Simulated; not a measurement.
# AuC (doublet): wave-function methods side by side at distance Au1–C2 = 3.424 Å, def2-SVP

Aim: climb from Hartree-Fock through coupled cluster and multireference methods for AuC (doublet) at one geometry and basis, and see what each rung misses.

Computed with an electronic-structure code, Gaussian basis. Level: def2-SVP, core rule «outside noble gas», up to 5 orbitals frozen.

The runs, in order: UHF; CCSD(T) on ROHF; CCSD(T) on UHF; CISD; CCSDT(Q) on UHF; CASSCF and MRCISD+Q, 3 electrons in 3 orbitals; CASSCF and NEVPT2, 3 electrons in 3 orbitals; CASSCF and MRCISD+Q, 15 electrons in 10 orbitals; CASSCF and NEVPT2, 15 electrons in 10 orbitals.

18 further runs of the same task are left out: 15 that didn't finish, 3 set aside as unsound or not needed.

## 1. The system

The geometry derives from a PBE0/def2-TZVP stationary point (not a proven minimum). One bond is set to the value named and the two fragments are kept rigid. No spin-orbit coupling is included. Elements past krypton take def2 core potentials.

2 atoms, charge 0, spin multiplicity 2.

Atoms are counted from 1 here; the program's logs count them from 0.

No contacts short enough for the rule that draws bonds.

In the tables R marks a restricted open-shell determinant and U an unrestricted one; 'pair' is the active space of 3 electrons in 3 orbitals; 'valence' is the active space of 15 electrons in 10 orbitals; energies count from the table's Hartree-Fock row.

## 2. UHF

Contents of in.yaml:

```yaml
crystal:
  periodic: [false, false, false]
  atoms:
    - {symbol: Au, position_ang: [0.000000, 0.000000, 0.000000]}
    - {symbol: C, position_ang: [0.000000, 0.000000, 3.424000]}
basis:
  gaussian: {orbitals: def2-SVP}
magnetization: {spin_polarized: true, initial_magnetization: 1}
hamiltonian: {xc: hf}
output: {orbitals: {seedname: orbitals}}
```

Launch:

```
$ dft run in.yaml --threads 1 --pin off --events-out ev --progress --plain --max-ram 2393MiB
```

The log of the run:

```text
Functional definition: HF
  name "HF"
  cite "Fock, Z. Phys. 61, 126 (1930) doi:10.1007/BF01340294"
  parent pbe
  exchange = exact_x
  correlation = 0
470 factors; integrals over basis functions are off by at most 5.7e-4 eV
mean field evaluation 1: about -4682.3474 eV, gradient 2.5e1 eV
mean field evaluation 2: about -4682.3480 eV, gradient 2.5e1 eV
mean field evaluation 4: about -4687.4264 eV, gradient 9.8e0 eV
mean field evaluation 8: about -4689.6183 eV, gradient 2.9e0 eV
mean field evaluation 16: about -4692.0780 eV, gradient 3.9e-2 eV
mean field evaluation 32: about -4669.5259 eV, gradient 1.9e1 eV
mean field evaluation 64: about -4689.2033 eV, gradient 7.4e0 eV
mean field evaluation 96: about -4691.4021 eV, gradient 8.5e-2 eV
mean field evaluation 128: about -4692.0665 eV, gradient 1.9e-1 eV
mean field evaluation 160: about -4691.3663 eV, gradient 6.8e0 eV
mean field evaluation 192: about -4690.1365 eV, gradient 2.2e-1 eV
mean field evaluation 224: about -4690.9588 eV, gradient 8.5e0 eV
mean field evaluation 256: about -4689.4492 eV, gradient 3.2e0 eV
mean field evaluation 288: about -4689.5880 eV, gradient 2.3e-1 eV
mean field evaluation 320: about -4688.6661 eV, gradient 9.4e0 eV
mean field evaluation 352: about -4681.8507 eV, gradient 1.3e1 eV
mean field -4692.07804973 eV, -172.4306879228 hartree, gradient 4.3e-6 eV, S^2 1.725121; 15 other end points of the search recorded, 0 dependent functions left out
reference -4692.07804973 eV, -172.4306879228 hartree; 13, 12 occupied and 33, 34 virtual orbitals, 470 factors
Total energy: -4692.07804973 eV, -172.4306879228 hartree
```

It took 7 s on 1 thread of Intel Xeon Platinum 8259CL at 2.50GHz, shared host.

From the report: ⟨S²⟩ of the determinant 1.725 (pure doublet: 0.75). The determinant is far from a pure spin state, so its energy mixes those of several spin states (harmless only where they are near-degenerate, as at dissociation).

## 3. CCSD(T) on ROHF

Contents of in.yaml:

```yaml
crystal:
  periodic: [false, false, false]
  atoms:
    - {symbol: Au, position_ang: [0.000000, 0.000000, 0.000000]}
    - {symbol: C, position_ang: [0.000000, 0.000000, 3.424000]}
basis:
  gaussian: {orbitals: def2-SVP}
magnetization: {spin_polarized: false, initial_magnetization: 1}
correlation: {method: ccsd_t, electrons: outside_noble_gas}
```

Launched as before.

The log of the run (excerpt; [...] marks lines left out):

```text
Functional definition: HF
  name "HF"
  cite "Fock, Z. Phys. 61, 126 (1930) doi:10.1007/BF01340294"
  parent pbe
[...]
470 factors; integrals over basis functions are off by at most 5.7e-4 eV
[...]
mean field -4689.58663616 eV, -172.3391301629 hartree, gradient 1.5e-6 eV, S^2 0.750000; 21 other end points of the search recorded, 0 dependent functions left out
[...]
determinant -4689.58663616 eV, -172.3391301629 hartree, with singles and doubles -4698.75690679 eV, -172.6761313928 hartree
determinant -4689.57672356 eV, -172.3387658815 hartree, with singles and doubles -4698.78573556 eV, -172.6771908305 hartree
determinant -4689.50773680 eV, -172.3362306648 hartree, with singles and doubles -4699.98270868 eV, -172.7211787813 hartree
determinant -4687.71236495 eV, -172.2702519664 hartree, with singles and doubles -4696.84140910 eV, -172.6057381509 hartree
[...]
determinant -4689.03603198 eV, -172.3188958325 hartree, with singles and doubles -4699.88339280 eV, -172.7175289902 hartree
determinant -4689.03603198 eV, -172.3188958325 hartree, with singles and doubles -4700.45538073 eV, -172.7385491589 hartree
unrestricted determinant -4692.07804973 eV, -172.4306879228 hartree, S^2 1.7251
5 core orbitals not correlated: weight in the atoms' cores, before any rotation towards them, 1.000 or more for the frozen orbitals, at most 0.000 for the correlated occupied ones
reference -4689.50773680 eV, -172.3362306648 hartree; 8, 7 occupied and 33, 34 virtual orbitals, 470 factors
second order -9.56590406 eV of doubles, -0.07374509 eV of singles
cycle   1  -10.94968863 eV  change   -8.6e-7 eV  update   1.8e-6
cycle   2  -10.94968633 eV  change    2.3e-6 eV  update   1.2e-6
perturbative correction -0.21623302 eV, -0.0079464167 hartree
WARN: the results are in doubt because among natural orbitals the method converges to other amplitudes
Total energy: -4700.67365614 eV, -172.7465706320 hartree
In doubt: among natural orbitals the method converges to other amplitudes
```

Wall time 44 s (1 thread of Intel Xeon Platinum 8259CL at 2.50GHz, shared host).

From the report: correlation -11.1659 eV; T1 0.180; largest double amplitude 0.14. The program marks this result as in doubt; its last lines say why.

## 4. CCSD(T) on UHF

in.yaml: that of step 3 with these lines changed.

```diff
@@ -7,3 +7,3 @@
   gaussian: {orbitals: def2-SVP}
-magnetization: {spin_polarized: false, initial_magnetization: 1}
+magnetization: {spin_polarized: true, initial_magnetization: 1}
 correlation: {method: ccsd_t, electrons: outside_noble_gas}
```

Same command.

The log of the run (excerpt; [...] marks lines left out):

```text
Functional definition: HF
  name "HF"
  cite "Fock, Z. Phys. 61, 126 (1930) doi:10.1007/BF01340294"
  parent pbe
[...]
470 factors; integrals over basis functions are off by at most 5.7e-4 eV
[...]
mean field -4692.07804973 eV, -172.4306879228 hartree, gradient 2.5e-6 eV, S^2 1.725121; 32 other end points of the search recorded, 0 dependent functions left out
determinant -4692.07804973 eV, -172.4306879228 hartree, with singles and doubles -4700.56131264 eV, -172.7424420845 hartree
determinant -4692.05849659 eV, -172.4299693581 hartree, with singles and doubles -4700.51636996 eV, -172.7407904715 hartree
determinant -4691.41080136 eV, -172.4061669974 hartree, with singles and doubles -4700.01807703 eV, -172.7224785443 hartree
determinant -4691.38018386 eV, -172.4050418252 hartree, with singles and doubles -4699.94460635 eV, -172.7197785464 hartree
[...]
determinant -4692.07804973 eV, -172.4306879228 hartree, with singles and doubles -4700.56422531 eV, -172.7425491233 hartree
determinant -4692.05849659 eV, -172.4299693581 hartree, with singles and doubles -4700.51766551 eV, -172.7408380823 hartree
determinant -4691.41080136 eV, -172.4061669974 hartree, with singles and doubles -4700.13823430 eV, -172.7268942426 hartree
determinant -4689.58785897 eV, -172.3391751002 hartree, with singles and doubles -4699.89187409 eV, -172.7178406717 hartree
5 core orbitals not correlated: weight in the atoms' cores, before any rotation towards them, 1.000 or more for the frozen orbitals, at most 0.000 for the correlated occupied ones
reference -4692.07804973 eV, -172.4306879228 hartree; 8, 7 occupied and 33, 34 virtual orbitals, 470 factors
second order -8.28430987 eV of doubles, -0.00000000 eV of singles
cycle   1  -8.48617413 eV  change    1.4e-6 eV  update   5.0e-6
perturbative correction -0.14280510 eV, -0.0052479907 hartree
Total energy: -4700.70702897 eV, -172.7477970608 hartree
```

Wall time 45 s (1 thread of Intel Xeon Platinum 8259CL at 2.50GHz, shared host).

From the report: ⟨S²⟩ of the determinant 1.725 (pure doublet: 0.75); correlation -8.6290 eV; T1 0.015; largest double amplitude 0.10. The determinant is far from a pure spin state, so its energy mixes those of several spin states (harmless only where they are near-degenerate, as at dissociation).

## 5. CISD

Contents of in.yaml:

```yaml
crystal:
  periodic: [false, false, false]
  atoms:
    - {symbol: Au, position_ang: [0.000000, 0.000000, 0.000000]}
    - {symbol: C, position_ang: [0.000000, 0.000000, 3.424000]}
basis:
  gaussian: {orbitals: def2-SVP}
magnetization: {spin_polarized: false, initial_magnetization: 1}
correlation: {active_space: {ras: {orbitals: [7, 1, 33], electrons: 15, max_holes: 2, max_particles: 2}, fixed_orbitals: true}}
```

Same command.

The log of the run (excerpt; [...] marks lines left out):

```text
Functional definition: HF
  name "HF"
  cite "Fock, Z. Phys. 61, 126 (1930) doi:10.1007/BF01340294"
  parent pbe
[...]
470 factors; integrals over basis functions are off by at most 5.7e-4 eV
[...]
mean field -4689.58663616 eV, -172.3391301629 hartree, gradient 1.5e-6 eV, S^2 0.750000; 14 other end points of the search recorded, 0 dependent functions left out
reference -4689.58663616 eV, -172.3391301629 hartree; 13, 12 occupied and 33, 34 virtual orbitals, 470 factors
state -4697.81312892 eV, -172.6414481955 hartree
Total energy: -4697.81312892 eV, -172.6414481955 hartree
```

It took 22 s on 1 thread of Intel Xeon Platinum 8259CL at 2.50GHz, shared host.

From the report: 35,172 determinants.

## 6. CCSDT(Q) on UHF

Contents of in.yaml:

```yaml
crystal:
  periodic: [false, false, false]
  atoms:
    - {symbol: Au, position_ang: [0.000000, 0.000000, 0.000000]}
    - {symbol: C, position_ang: [0.000000, 0.000000, 3.424000]}
basis:
  gaussian: {orbitals: def2-SVP}
magnetization: {spin_polarized: true, initial_magnetization: 1}
correlation: {method: ccsdt_q, electrons: outside_noble_gas}
```

The command is unchanged.

The log of the run (excerpt; [...] marks lines left out):

```text
Functional definition: HF
  name "HF"
  cite "Fock, Z. Phys. 61, 126 (1930) doi:10.1007/BF01340294"
  parent pbe
[...]
805 factors; integrals over basis functions are off by at most 9.0e-8 eV
[...]
mean field -4692.07813219 eV, -172.4306909530 hartree, gradient 2.2e-6 eV, S^2 1.725121; 33 other end points of the search recorded, 0 dependent functions left out
determinant -4692.07813219 eV, -172.4306909530 hartree, with singles and doubles -4700.56143692 eV, -172.7424466519 hartree
determinant -4692.05857267 eV, -172.4299721542 hartree, with singles and doubles -4700.51649011 eV, -172.7407948872 hartree
determinant -4691.41088898 eV, -172.4061702173 hartree, with singles and doubles -4700.01820249 eV, -172.7224831547 hartree
determinant -4691.38026712 eV, -172.4050448849 hartree, with singles and doubles -4699.94473395 eV, -172.7197832357 hartree
[...]
determinant -4692.05857267 eV, -172.4299721542 hartree, with singles and doubles -4700.51778566 eV, -172.7408424974 hartree
determinant -4691.41088898 eV, -172.4061702173 hartree, with singles and doubles -4700.13836620 eV, -172.7268990896 hartree
determinant -4689.58792394 eV, -172.3391774878 hartree, with singles and doubles -4699.89199357 eV, -172.7178450626 hartree
5 core orbitals not correlated: weight in the atoms' cores, before any rotation towards them, 1.000 or more for the frozen orbitals, at most 0.000 for the correlated occupied ones
reference -4692.07813219 eV, -172.4306909530 hartree; 8, 7 occupied and 33, 34 virtual orbitals, 805 factors
second order -8.28435986 eV of doubles, -0.00000000 eV of singles
cycle   1  -8.16994117 eV  change    1.1e-1 eV  update   8.1e-2
[...]
cycle  88  -8.66816065 eV  change    5.4e-7 eV  update   7.2e-7
perturbative correction -0.01742573 eV, -0.0006403836 hartree
Total energy: -4700.76371856 eV, -172.7498803651 hartree
```

Run time: 4.6 min. Hardware: 1 thread of Intel Xeon Platinum 8259CL at 2.50GHz, shared host; peak memory 0.69 GiB.

From the report: ⟨S²⟩ of the determinant 1.725 (pure doublet: 0.75); correlation -8.6856 eV; T1 0.025; largest double amplitude 0.18. The determinant is far from a pure spin state, so its energy mixes those of several spin states (harmless only where they are near-degenerate, as at dissociation).

[end of part 1 of 2]
